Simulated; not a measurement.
# LiF: response to strain

Aim: deform LiF (zz strain of -2 %) and compute stress, forces and field gradients with LAPW, PAW and all-electron datasets made for the crystal.

Method: DFT PBE, scalar-relativistic.

## 1. The system as given

The structure is cubic, space group Fm-3m (No. 225). Conventional cell: a = 4.028 Å, b = 4.028 Å, c = 4.028 Å, α = 90.00°, β = 90.00°, γ = 90.00°. Li (site symmetry m-3m) is surrounded by 6 F at 2.01 Å. F (site symmetry m-3m) is surrounded by 6 Li at 2.01 Å.

Structure file:

```
Li F
1.0
     0.00000    2.01400    2.01400
     2.01400    0.00000    2.01400
     2.01400    2.01400    0.00000
Li F
1 1
Direct
  0.00000 0.00000 0.00000
  0.50000 0.50000 0.50000
```

Atoms are numbered in the order of the input: Li1, F2.

## 2. After the deformation

Space group Fm-3m before, I4/mmm after.

## 3. Full-potential LAPW

Input file input.yaml:

```yaml
crystal:
  lattice:
    - [0.0, 2.014, 1.97372]
    - [2.014, 0.0, 1.97372]
    - [2.014, 2.014, 0.0]
  atoms:
    - { symbol: Li, position: [0.0, 0.0, 0.0] }
    - { symbol: F, position: [0.5, 0.5, 0.5] }
kpoints:
  mp_grid: { grid: [10, 10, 10] }
  band_path:
    path:
      - [0.0, 0.0, 0.0]
      - [0.0, 0.5, 0.5]
      - [0.25, 0.75, 0.5]
      - [0.0, 0.5, 0.0]
      - [0.0, 0.0, 0.0]
      - [0.5, 0.5, 0.0]
      - [0.3801541025, 0.6198458975, 0.0]
      - [-0.3801541025, 0.3801541025, 0.0]
      - [0.0, 0.0, 0.0]
    npoints: 5
scf:
  occupations: { method: fermi_dirac, width: 0.03 }
hamiltonian:
  xc: pbe
  pseudopotentials: { kind: all_electron, lapw: { basis_error: 0.001 } }
output:
  forces: true
  stress: true
  eigenvalues: true
```

On the command line:

```
> dft run input.yaml --threads 1 --pin off --max-ram 3072MiB --backend cpu --events-out ev --progress --plain --runs-dir out
```

The program printed, cut to the lines that bear on the results:

```text
LAPW: plane waves up to 8.867 Å⁻¹, error target 1.0e-3 eV per atom; small_component_spin mean_spin; Li in spheres of 0.875 Å, 3 of its electrons in bands, Dirac shells []; F in spheres of 1.099 Å, 7 of its electrons in bands, Dirac shells []
[...]
Pseudopotentials: kind: all_electron
Pseudopotential: Li, LAPW, valence charge 3, Koelling and Harmon's equation, gaussian nucleus
Pseudopotential: F, LAPW, valence charge 7, Koelling and Harmon's equation, gaussian nucleus
Functional definition: PBE
[...]
Crystal: 2 atoms, lattice volume = 16.012 Å³
Basis set: ecut = 299.5257221410487 eV, 173 PW (Γ), FFT grids on a1, a2, −a2+a3, exchange–correlation at level 2
Bands: 9, of which v1, the nominal top of the filled ones, is band 5 counted from 1 (4 counted from 0)
Symmetry: 16 space group operations
Space group: I4/mmm (ITA 139), of the structure as read, at distance tolerance 2.5e-5 Å
k-points: 102 of 1000
[...]
SCF iter   1: F=—  HF=-2927.066550 eV  |F-HF|=—  |Δ(HF+E_count)|=         —  Δρ=5.39e-2  dr2=4.16e-1  ethr=4.17e-3  ⟨swp⟩=2.0  Hψ=6419  notcnv=0
[...]
the basis was enlarged: its passes take 66.8 KiB over the memory plan, 1 of 1 planned eigensolver slots
[...]
SCF iter   6: F=-2926.581006 eV  HF=-2926.581006 eV  |F-HF|=9.49e-9  |Δ(HF+E_count)|=   2.67e-5  Δρ=8.34e-6  dr2=8.96e-9  ethr=5.37e-8  ⟨swp⟩=2.8  Hψ=2458  notcnv=0
[...]
NSCF: frozen V_eff on 41 k-points
SCF converged after 6 iterations
Free energy (F): -2926.581006 eV
[...]
E sigma→0 (E₀):  -2926.581006 eV
Fermi energy:    5.707944 eV
[...]
--- Forces (eV/Å), atoms counted from 1 ---
  atom   1  Li     0.00000000     0.00000000     0.00000000
  atom   2  F      0.00000000    -0.00000000    -0.00000000
[...]
--- Stress (GPa, compression-positive) ---
        3.060276       0.000000      -0.000000
        0.000000       3.060276      -0.000000
       -0.000000      -0.000000       4.862886
  P = ⅓ Tr σ = 3.6611 GPa (36.611 kbar)
--- Band table (eV; the first three rows and the last of 102) ---
  k-point 0: bands = ["-39.8007", "-18.9880", "0.9988", "1.0500", "1.0500", "10.2805", "25.0924", "25.0924", "25.5254"]
[...]
```

It took 6.9 s on 1 thread of Intel Xeon Platinum 8375C at 2.90GHz (Ice Lake), shared host; peak memory 0.3 GiB.

Result: pressure 3.66 GPa; gap 9.23 eV, direct at Γ.

## 4. PAW on the default files

Input file input.yaml:

```yaml
crystal:
  lattice:
    - [0.0, 2.014, 1.97372]
    - [2.014, 0.0, 1.97372]
    - [2.014, 2.014, 0.0]
  atoms:
    - { symbol: Li, position: [0.0, 0.0, 0.0] }
    - { symbol: F, position: [0.5, 0.5, 0.5] }
kpoints:
  mp_grid: { grid: [10, 10, 10] }
scf:
  occupations: { method: fermi_dirac, width: 0.03 }
hamiltonian:
  xc: pbe
  pseudopotentials: { kind: paw }
output:
  forces: true
  stress: true
  eigenvalues: true
  efg: { contact_densities: true }
```

On the command line:

```
> dft run input.yaml --threads 1 --pin off --max-ram 3072MiB --backend cpu --events-out ev --progress --plain --runs-dir out
```

The program printed, cut to the lines that bear on the results:

```text
[...]
Pseudopotentials: kind: paw
Pseudopotential: Li, paw, valence charge 3, recommended cutoff 420 eV (normal)
Pseudopotential: F, paw, valence charge 7, recommended cutoff 420 eV (normal)
Functional definition: PBE
[...]
Crystal: 2 atoms, lattice volume = 16.012 Å³
Basis set: ecut = 420 eV, 323 PW (Γ), exchange–correlation on 40×40×40 points (8 copies of the dense FFT grid, shifted against one another)
Bands: 9, of which v1, the nominal top of the filled ones, is band 5 counted from 1 (4 counted from 0)
Symmetry: 16 space group operations
Space group: I4/mmm (ITA 139), of the structure as read, at distance tolerance 2.5e-5 Å
k-points: 102 of 1000
[...]
SCF iter   1: F=—  HF=-1016.160486 eV  |F-HF|=—  |Δ(HF+E_count)|=         —  Δρ=6.67e-4  dr2=2.24e-5  ethr=1.77e-3  ⟨swp⟩=5.7  Hψ=5738  notcnv=0
[...]
E sigma→0 (E₀):  -1016.160485 eV
Fermi energy:    5.848229 eV
[...]
--- Forces (eV/Å), atoms counted from 1 ---
  atom   1  Li     0.00000000     0.00000000     0.00000000
  atom   2  F      0.00000000    -0.00000000    -0.00000000
[...]
--- Stress (GPa, compression-positive) ---
        3.180836       0.000000      -0.000000
        0.000000       3.180836      -0.000000
       -0.000000      -0.000000       4.969748
  P = ⅓ Tr σ = 3.7771 GPa (37.771 kbar)
--- PAW observables at the nuclei: V_zz in 10²¹ V/m², potentials from the cell's mean, atoms counted from 1 ---
  atom   1  Li V_zz =    -0.026611   η = 0.0000   by run symmetry: allowed
            electrostatic potential = -167.160763 V   contact ρ = 94.501505 e/Å³
  atom   2  F  V_zz =    -0.069948   η = 0.0000   by run symmetry: allowed
            electrostatic potential = -735.321175 V   contact ρ = 3125.689187 e/Å³
--- Band table (eV; the first three rows and the last of 102) ---
  k-point 0: bands = ["-39.6787", "-18.8606", "1.1283", "1.1790", "1.1790", "10.4316", "25.2312", "25.2312", "25.6554"]
[...]
```

Wall time 2.1 s (1 thread of Intel Xeon Platinum 8375C at 2.90GHz (Ice Lake), shared host); peak memory 0.34 GiB.

This run gives: pressure 3.78 GPa; gap on the k mesh 9.25 eV; Vzz Li1 -0.03 (η = 0.00), F2 -0.07 (η = 0.00) (10²¹ V/m²).

## 5. Datasets made for this crystal

input.yaml, as its differences from that of step 4:

```diff
@@ -14,3 +14,3 @@
   xc: pbe
-  pseudopotentials: { kind: paw }
+  pseudopotentials: { kind: all_electron, datasets: crystal }
 output:
```

On the command line:

```
> dft run input.yaml --threads 1 --pin off --max-ram 3072MiB --backend cpu --events-out ev --progress --plain --runs-dir out
```

The program printed, cut to the lines that bear on the results:

```text
[...]
Pseudopotentials: kind: all_electron
Pseudopotential: Li, paw, valence charge 3, recommended cutoff 420 eV (normal), Koelling and Harmon's equation, gaussian nucleus
Pseudopotential: F, paw, valence charge 7, recommended cutoff 420 eV (normal), Koelling and Harmon's equation, gaussian nucleus
Functional definition: PBE
[...]
Crystal: 2 atoms, lattice volume = 16.012 Å³
Basis set: ecut = 420 eV, 323 PW (Γ), exchange–correlation on 48×48×48 points (8 copies of the dense FFT grid, shifted against one another)
Bands: 8, of which v1, the nominal top of the filled ones, is band 4 counted from 1 (3 counted from 0)
Symmetry: 16 space group operations
Space group: I4/mmm (ITA 139), of the structure as read, at distance tolerance 2.5e-5 Å
k-points: 102 of 1000
[...]
--- Forces (eV/Å), atoms counted from 1 ---
  atom   1  Li     0.00000000     0.00000000     0.00000000
  atom   2  F      0.00000000    -0.00000000    -0.00000000
[...]
--- Stress (GPa, compression-positive) ---
        3.058034       0.000000      -0.000000
        0.000000       3.058034      -0.000000
       -0.000000      -0.000000       4.858980
  P = ⅓ Tr σ = 3.6583 GPa (36.583 kbar)
  It holds what live shells' own plane waves past their cutoff add
--- PAW observables at the nuclei: V_zz in 10²¹ V/m², potentials from the cell's mean, atoms counted from 1 ---
  atom   1  Li V_zz =    -0.024616   η = 0.0000   by run symmetry: allowed
            electrostatic potential = -167.162925 V   contact ρ = 94.508746 e/Å³
  atom   2  F  V_zz =    -0.071201   η = 0.0000   by run symmetry: allowed
            electrostatic potential = -735.318307 V   contact ρ = 3126.692844 e/Å³
--- Band table (eV; the first three rows and the last of 102) ---
  k-point 0: bands = ["-18.9880", "0.9988", "1.0501", "1.0501", "10.2805"]
[...]
```

Wall time 8.6 s (1 thread of Intel Xeon Platinum 8375C at 2.90GHz (Ice Lake), shared host); peak memory 0.48 GiB.

Result: pressure 3.66 GPa; gap on the k mesh 9.23 eV; Vzz Li1 -0.02 (η = 0.00), F2 -0.07 (η = 0.00) (10²¹ V/m²).

## 6. Stress and forces compared

Stress (GPa, compression positive):

| method | xx | yy | zz | yz | xz | xy |
| --- | --- | --- | --- | --- | --- | --- |
| LAPW | 3.06 | 3.06 | 4.86 | 0.00 | 0.00 | 0.00 |
| PAW | 3.18 | 3.18 | 4.97 | 0.00 | 0.00 | 0.00 |
| crystal datasets | 3.06 | 3.06 | 4.86 | 0.00 | 0.00 | 0.00 |

| method | pressure (GPa) | gap on the k mesh (eV) | Vzz Li1 (10²¹ V/m²) | Vzz F2 (10²¹ V/m²) | SCF cycles, all passes |
| --- | --- | --- | --- | --- | --- |
| LAPW | 3.66 | 9.23 | – | – | 6 |
| PAW | 3.78 | 9.25 | -0.03 | -0.07 | 8 |
| crystal datasets | 3.66 | 9.23 | -0.02 | -0.07 | 7 |

## 7. Results

| quantity | value |
| --- | --- |
| pressure | LAPW 3.66, PAW 3.78, crystal datasets 3.66 GPa |
| largest shear or deviatoric stress (LAPW) | 1.20 GPa |

What this shows: The largest part of the stress beyond the pressure is 1.20 GPa in size, in the zz component; the atoms are carried along and not relaxed. No run of the undeformed cell stands beside it, so the pressure holds what the given cell had before the change. PAW: stress within 0.12 GPa of LAPW. Crystal datasets: stress within 0.01 GPa of LAPW.
